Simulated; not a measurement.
# C₂H₈NO₂Sc: one molecule under many settings

Aim: run C₂H₈NO₂Sc under a spread of inputs, and see what each costs and gives.

Computed with an electronic-structure code, Gaussian basis. Level: the settings change from run to run.

**1. The relaxed structure**

The structure was relaxed beforehand with PBE0-D4 in a triple-zeta def2 set.

SMILES `C[O][Sc]([NH2])[O]C`, 14 atoms, charge 0, spin multiplicity 1.

Atoms are counted from 1 here; the program's logs count them from 0.

Bond lengths: C1–O2 1.384 Å, C1–H7 1.098 Å, C1–H8 1.098 Å, C1–H9 1.098 Å, O2–Sc3 1.873 Å, Sc3–N4 1.993 Å, Sc3–O5 1.873 Å, N4–H10 1.012 Å, N4–H11 1.012 Å, O5–C6 1.384 Å, C6–H12 1.097 Å, C6–H13 1.097 Å, C6–H14 1.098 Å. Angles: O2–C1–H7 111.1°, O2–C1–H8 111.1°, O2–C1–H9 111.5°, H7–C1–H8 107.6°, H7–C1–H9 107.6°, H8–C1–H9 107.8°, C1–O2–Sc3 173.5°, O2–Sc3–N4 117.1°, O2–Sc3–O5 125.8°, N4–Sc3–O5 117.1°, Sc3–N4–H10 126.4°, Sc3–N4–H11 126.4°, H10–N4–H11 107.3°, Sc3–O5–C6 173.0°, O5–C6–H12 111.1°, O5–C6–H13 111.1°, O5–C6–H14 111.6°, H12–C6–H13 107.5° and more.

Geometry (Å):

```xyz
14

C    -2.54969    1.52817   -0.27244
O    -1.58048    0.54857   -0.14632
Sc   -0.12583   -0.61887    0.02005
N    -0.52852   -2.56986    0.07367
O     1.67407   -0.11518    0.13777
C     2.94914    0.41672    0.21543
H    -2.99183    1.77449    0.70150
H    -3.36278    1.19667   -0.93097
H    -2.13420    2.45341   -0.69269
H    -1.44554   -2.99475    0.02199
H     0.14596   -3.31958    0.15806
H     3.57953    0.05192   -0.60554
H     3.43744    0.13518    1.15711
H     2.93271    1.51313    0.16237
```

**2. CAM-B3LYP/def2-SVP**

This run has coordinates scaled by 1.05, a point charge of 2.00 e beside it, D3(BJ) with three-body dispersion, high accuracy.

File in.yaml:

```yaml
crystal:
  periodic: [false, false, false]
  atoms:
    - {symbol: C, position_ang: [-2.677170, 1.604576, -0.286066]}
    - {symbol: O, position_ang: [-1.659503, 0.575998, -0.153634]}
    - {symbol: Sc, position_ang: [-0.132123, -0.649818, 0.021052]}
    - {symbol: N, position_ang: [-0.554947, -2.698350, 0.077358]}
    - {symbol: O, position_ang: [1.757776, -0.120939, 0.144657]}
    - {symbol: C, position_ang: [3.096599, 0.437552, 0.226200]}
    - {symbol: H, position_ang: [-3.141423, 1.863218, 0.736575]}
    - {symbol: H, position_ang: [-3.530917, 1.256504, -0.977520]}
    - {symbol: H, position_ang: [-2.240910, 2.576085, -0.727321]}
    - {symbol: H, position_ang: [-1.517814, -3.144492, 0.023086]}
    - {symbol: H, position_ang: [0.153260, -3.485558, 0.165968]}
    - {symbol: H, position_ang: [3.758503, 0.054513, -0.635817]}
    - {symbol: H, position_ang: [3.609317, 0.141939, 1.214969]}
    - {symbol: H, position_ang: [3.079351, 1.588782, 0.170493]}
basis:
  gaussian: {orbitals: def2-SVP, point_charges: [{charge: 2.00, position_ang: [7.548, -0.542, -0.093]}]}
hamiltonian: {xc: {name: CAM-B3LYP}, dispersion: d3bjatm}
accuracy: high
```

The run is started by

```sh
> dft run in.yaml --threads 4 --pin off --events-out ev --progress --plain --max-ram 11315MiB
```

Log:

```text
Functional definition: CAM-B3LYP
  name "CAM-B3LYP"
  cite "Yanai, Tew & Handy, Chem. Phys. Lett. 393, 51 (2004) doi:10.1016/j.cplett.2004.06.011"
  cite "Iikura, Tsuneda, Yanai & Hirao, J. Chem. Phys. 115, 3540 (2001) doi:10.1063/1.1383587"
  cite "Becke, Phys. Rev. A 38, 3098 (1988) doi:10.1103/PhysRevA.38.3098"
  cite "Lee, Yang & Parr, Phys. Rev. B 37, 785 (1988) doi:10.1103/PhysRevB.37.785"
  cite "Vosko, Wilk & Nusair, Can. J. Phys. 58, 1200 (1980) doi:10.1139/p80-159"
  parameter alpha = 0.19
  parameter beta = 0.46
  parameter omega = 0.33/bohr
  parameter ac = 0.81
  # Exact exchange under (alpha + beta erf(omega r))/r, Becke's under what is left of 1/r.
  exchange = (1 - alpha - beta)*b88_x + beta*b88_x_sr(omega) + alpha*exact_x + beta*exact_x_lr(omega)
  correlation = (1 - ac)*vwn5_c + ac*lyp_c
3399 factors; integrals over basis functions are off by at most 2.8e-8 eV
652 factors; integrals over basis functions are off by at most 2.6e-9 eV
mean field evaluation 1: about -28465.1006 eV, gradient 8.6e1 eV
mean field evaluation 2: about -28373.6327 eV, gradient 2.4e2 eV
mean field evaluation 4: about -28480.2310 eV, gradient 1.3e1 eV
mean field evaluation 8: about -28480.7739 eV, gradient 8.2e-1 eV
mean field evaluation 16: about -28480.7762 eV, gradient 3.2e-4 eV
mean field -28480.77618441 eV, -1046.6492198136 hartree, gradient 9.2e-8 eV, S^2 0.000000; 0 other end points of the search recorded, 0 dependent functions left out
reference -28480.77621572 eV, -1046.6492209641 hartree; 32, 32 occupied and 109, 109 virtual orbitals, 3399 factors
Total energy: -28480.96415180 eV, -1046.6561274878 hartree
```

Wall time 8.5 s (4 threads of Arm Neoverse V1, shared host); peak memory 0.89 GiB.

**3. r2SCANh/STO-3G**

This run has charge -1, multiplicity 2, a point charge of -1.00 e beside it, high accuracy.

File in.yaml:

```yaml
crystal:
  periodic: [false, false, false]
  atoms:
    - {symbol: C, position_ang: [-2.549686, 1.528168, -0.272444]}
    - {symbol: O, position_ang: [-1.580479, 0.548570, -0.146318]}
    - {symbol: Sc, position_ang: [-0.125831, -0.618875, 0.020050]}
    - {symbol: N, position_ang: [-0.528521, -2.569857, 0.073674]}
    - {symbol: O, position_ang: [1.674073, -0.115180, 0.137768]}
    - {symbol: C, position_ang: [2.949142, 0.416716, 0.215429]}
    - {symbol: H, position_ang: [-2.991832, 1.774493, 0.701500]}
    - {symbol: H, position_ang: [-3.362778, 1.196670, -0.930971]}
    - {symbol: H, position_ang: [-2.134200, 2.453414, -0.692687]}
    - {symbol: H, position_ang: [-1.445537, -2.994754, 0.021987]}
    - {symbol: H, position_ang: [0.145962, -3.319579, 0.158064]}
    - {symbol: H, position_ang: [3.579527, 0.051917, -0.605540]}
    - {symbol: H, position_ang: [3.437445, 0.135180, 1.157114]}
    - {symbol: H, position_ang: [2.932715, 1.513126, 0.162374]}
basis:
  gaussian: {orbitals: STO-3G, point_charges: [{charge: -1.00, position_ang: [6.801, 0.086, -0.440]}]}
total_charge: -1
magnetization: {spin_polarized: true, initial_magnetization: 1}
hamiltonian: {xc: {name: r2SCANh}}
accuracy: high
output: {forces: true}
```

The command is unchanged.

Log, shortened:

```text
Functional definition: r2SCANh
  name "r2SCANh"
  cite "Bursch, Neugebauer, Ehlert & Grimme, J. Chem. Phys. 156, 134105 (2022) doi:10.1063/5.0086040"
  cite "Furness, Kaplan, Ning, Perdew & Sun, J. Phys. Chem. Lett. 11, 8208 (2020) doi:10.1021/acs.jpclett.0c02405"
  cite "Furness, Kaplan, Ning, Perdew & Sun, J. Phys. Chem. Lett. 11, 9248 (2020) doi:10.1021/acs.jpclett.0c03077"
  parent r2scan
[...]
1162 factors; integrals over basis functions are off by at most 6.5e-9 eV
[...]
mean field -28172.58996083 eV, -1035.3235849931 hartree, gradient 4.1e-8 eV, S^2 0.757322; 0 other end points of the search recorded, 0 dependent functions left out
[...]
reference -28172.58996454 eV, -1035.3235851293 hartree; 33, 32 occupied and 18, 19 virtual orbitals, 1162 factors
Total energy: -28172.58996454 eV, -1035.3235851293 hartree
[...]
Atom 4 at     1.674073    -0.115180     0.137768 Å, force    -1.627693    -0.541192    -0.069841 eV/Å
Atom 5 at     2.949142     0.416716     0.215429 Å, force     1.152154     0.282443     0.002916 eV/Å
Atom 6 at    -2.991832     1.774493     0.701500 Å, force    -0.445798     0.344868     0.475169 eV/Å
Atom 7 at    -3.362778     1.196670    -0.930971 Å, force    -0.660690     0.053722    -0.395482 eV/Å
Atom 8 at    -2.134200     2.453414    -0.692687 Å, force    -0.023236     0.637074    -0.232487 eV/Å
Atom 9 at    -1.445537    -2.994754     0.021987 Å, force    -1.387309    -1.137405    -0.056827 eV/Å
Atom 10 at     0.145962    -3.319579     0.158064 Å, force     0.838113    -1.500529     0.120783 eV/Å
Atom 11 at     3.579527     0.051917    -0.605540 Å, force     0.541793    -0.041606    -0.262753 eV/Å
Atom 12 at     3.437445     0.135180     1.157114 Å, force     0.436330    -0.027849     0.382491 eV/Å
Atom 13 at     2.932715     1.513126     0.162374 Å, force     0.179386     0.529274    -0.001787 eV/Å
Dipole moment:     0.281929     0.390294    -0.030556 e Å
```

It took 13 s on 4 threads of Arm Neoverse V1, shared host; peak memory 0.63 GiB.

Largest force 1.795 eV/Å, ⟨S²⟩ 0.757.

**4. revPBE0/6-31G**

This run has atoms shaken by 0.08 Å, a grid of angular degree 47, D3(BJ) dispersion.

File in.yaml:

```yaml
crystal:
  periodic: [false, false, false]
  atoms:
    - {symbol: C, position_ang: [-2.468881, 1.454604, -0.267457]}
    - {symbol: O, position_ang: [-1.541988, 0.582906, -0.208697]}
    - {symbol: Sc, position_ang: [-0.176103, -0.650893, 0.099371]}
    - {symbol: N, position_ang: [-0.579352, -2.580436, 0.030355]}
    - {symbol: O, position_ang: [1.657609, -0.164169, 0.100898]}
    - {symbol: C, position_ang: [3.112925, 0.367929, 0.350176]}
    - {symbol: H, position_ang: [-2.820593, 1.738453, 0.598963]}
    - {symbol: H, position_ang: [-3.319571, 1.148158, -0.920565]}
    - {symbol: H, position_ang: [-2.106181, 2.313135, -0.686509]}
    - {symbol: H, position_ang: [-1.337172, -3.064216, -0.008849]}
    - {symbol: H, position_ang: [0.215312, -3.307784, 0.254605]}
    - {symbol: H, position_ang: [3.601572, -0.046392, -0.659415]}
    - {symbol: H, position_ang: [3.515001, 0.121439, 1.174643]}
    - {symbol: H, position_ang: [3.006126, 1.479137, 0.210841]}
basis:
  gaussian: {orbitals: 6-31G, final_grid: {core_spheres: 20, valence_spheres: 16, degree: 47}}
hamiltonian: {xc: {name: revPBE0}, dispersion: d3bj}
output: {forces: true}
```

The command is unchanged.

Log, shortened:

```text
Functional definition: revPBE0
  name "revPBE0"
  cite "Zhang & Yang, Phys. Rev. Lett. 80, 890 (1998) doi:10.1103/PhysRevLett.80.890"
  cite "Adamo & Barone, J. Chem. Phys. 110, 6158 (1999) doi:10.1063/1.478522"
  cite "Perdew, Burke & Ernzerhof, Phys. Rev. Lett. 77, 3865 (1996) doi:10.1103/PhysRevLett.77.3865"
[...]
1192 factors; integrals over basis functions are off by at most 2.1e-4 eV
[...]
mean field -28480.08312396 eV, -1046.6237503118 hartree, gradient 1.5e-5 eV, S^2 0.000000; 0 other end points of the search recorded, 0 dependent functions left out
[...]
reference -28480.08319540 eV, -1046.6237529371 hartree; 32, 32 occupied and 58, 58 virtual orbitals, 1192 factors
Total energy: -28480.57141535 eV, -1046.6416946893 hartree
Atom 0 at    -2.468881     1.454604    -0.267457 Å, force    -3.774823     1.176087    -4.711334 eV/Å
[...]
Atom 4 at     1.657609    -0.164169     0.100898 Å, force     2.027433     0.598700     1.532673 eV/Å
Atom 5 at     3.112925     0.367929     0.350176 Å, force    -5.615958     1.635176   -10.784210 eV/Å
Atom 6 at    -2.820593     1.738453     0.598963 Å, force    -2.421760     1.326040     5.268112 eV/Å
Atom 7 at    -3.319571     1.148158    -0.920565 Å, force    -0.004786     0.060857     0.311696 eV/Å
Atom 8 at    -2.106181     2.313135    -0.686509 Å, force     0.861072     3.077146    -1.617847 eV/Å
Atom 9 at    -1.337172    -3.064216    -0.008849 Å, force    -6.728847    -3.920216    -0.558165 eV/Å
Atom 10 at     0.215312    -3.307784     0.254605 Å, force    -1.713835     1.937421    -0.690811 eV/Å
Atom 11 at     3.601572    -0.046392    -0.659415 Å, force    -0.281018     0.899982     2.651744 eV/Å
Atom 12 at     3.515001     0.121439     1.174643 Å, force     2.903082    -2.380331     6.403657 eV/Å
Atom 13 at     3.006126     1.479137     0.210841 Å, force     0.383760    -0.926896     0.378296 eV/Å
Dipole moment:     0.151820     0.051047     0.329803 e Å
```

Run time: 3.9 s. Hardware: 4 threads of Arm Neoverse V1, shared host; peak memory 0.26 GiB.

Largest force 12.268 eV/Å, dipole 1.76 D.

[end of part 1 of 2]
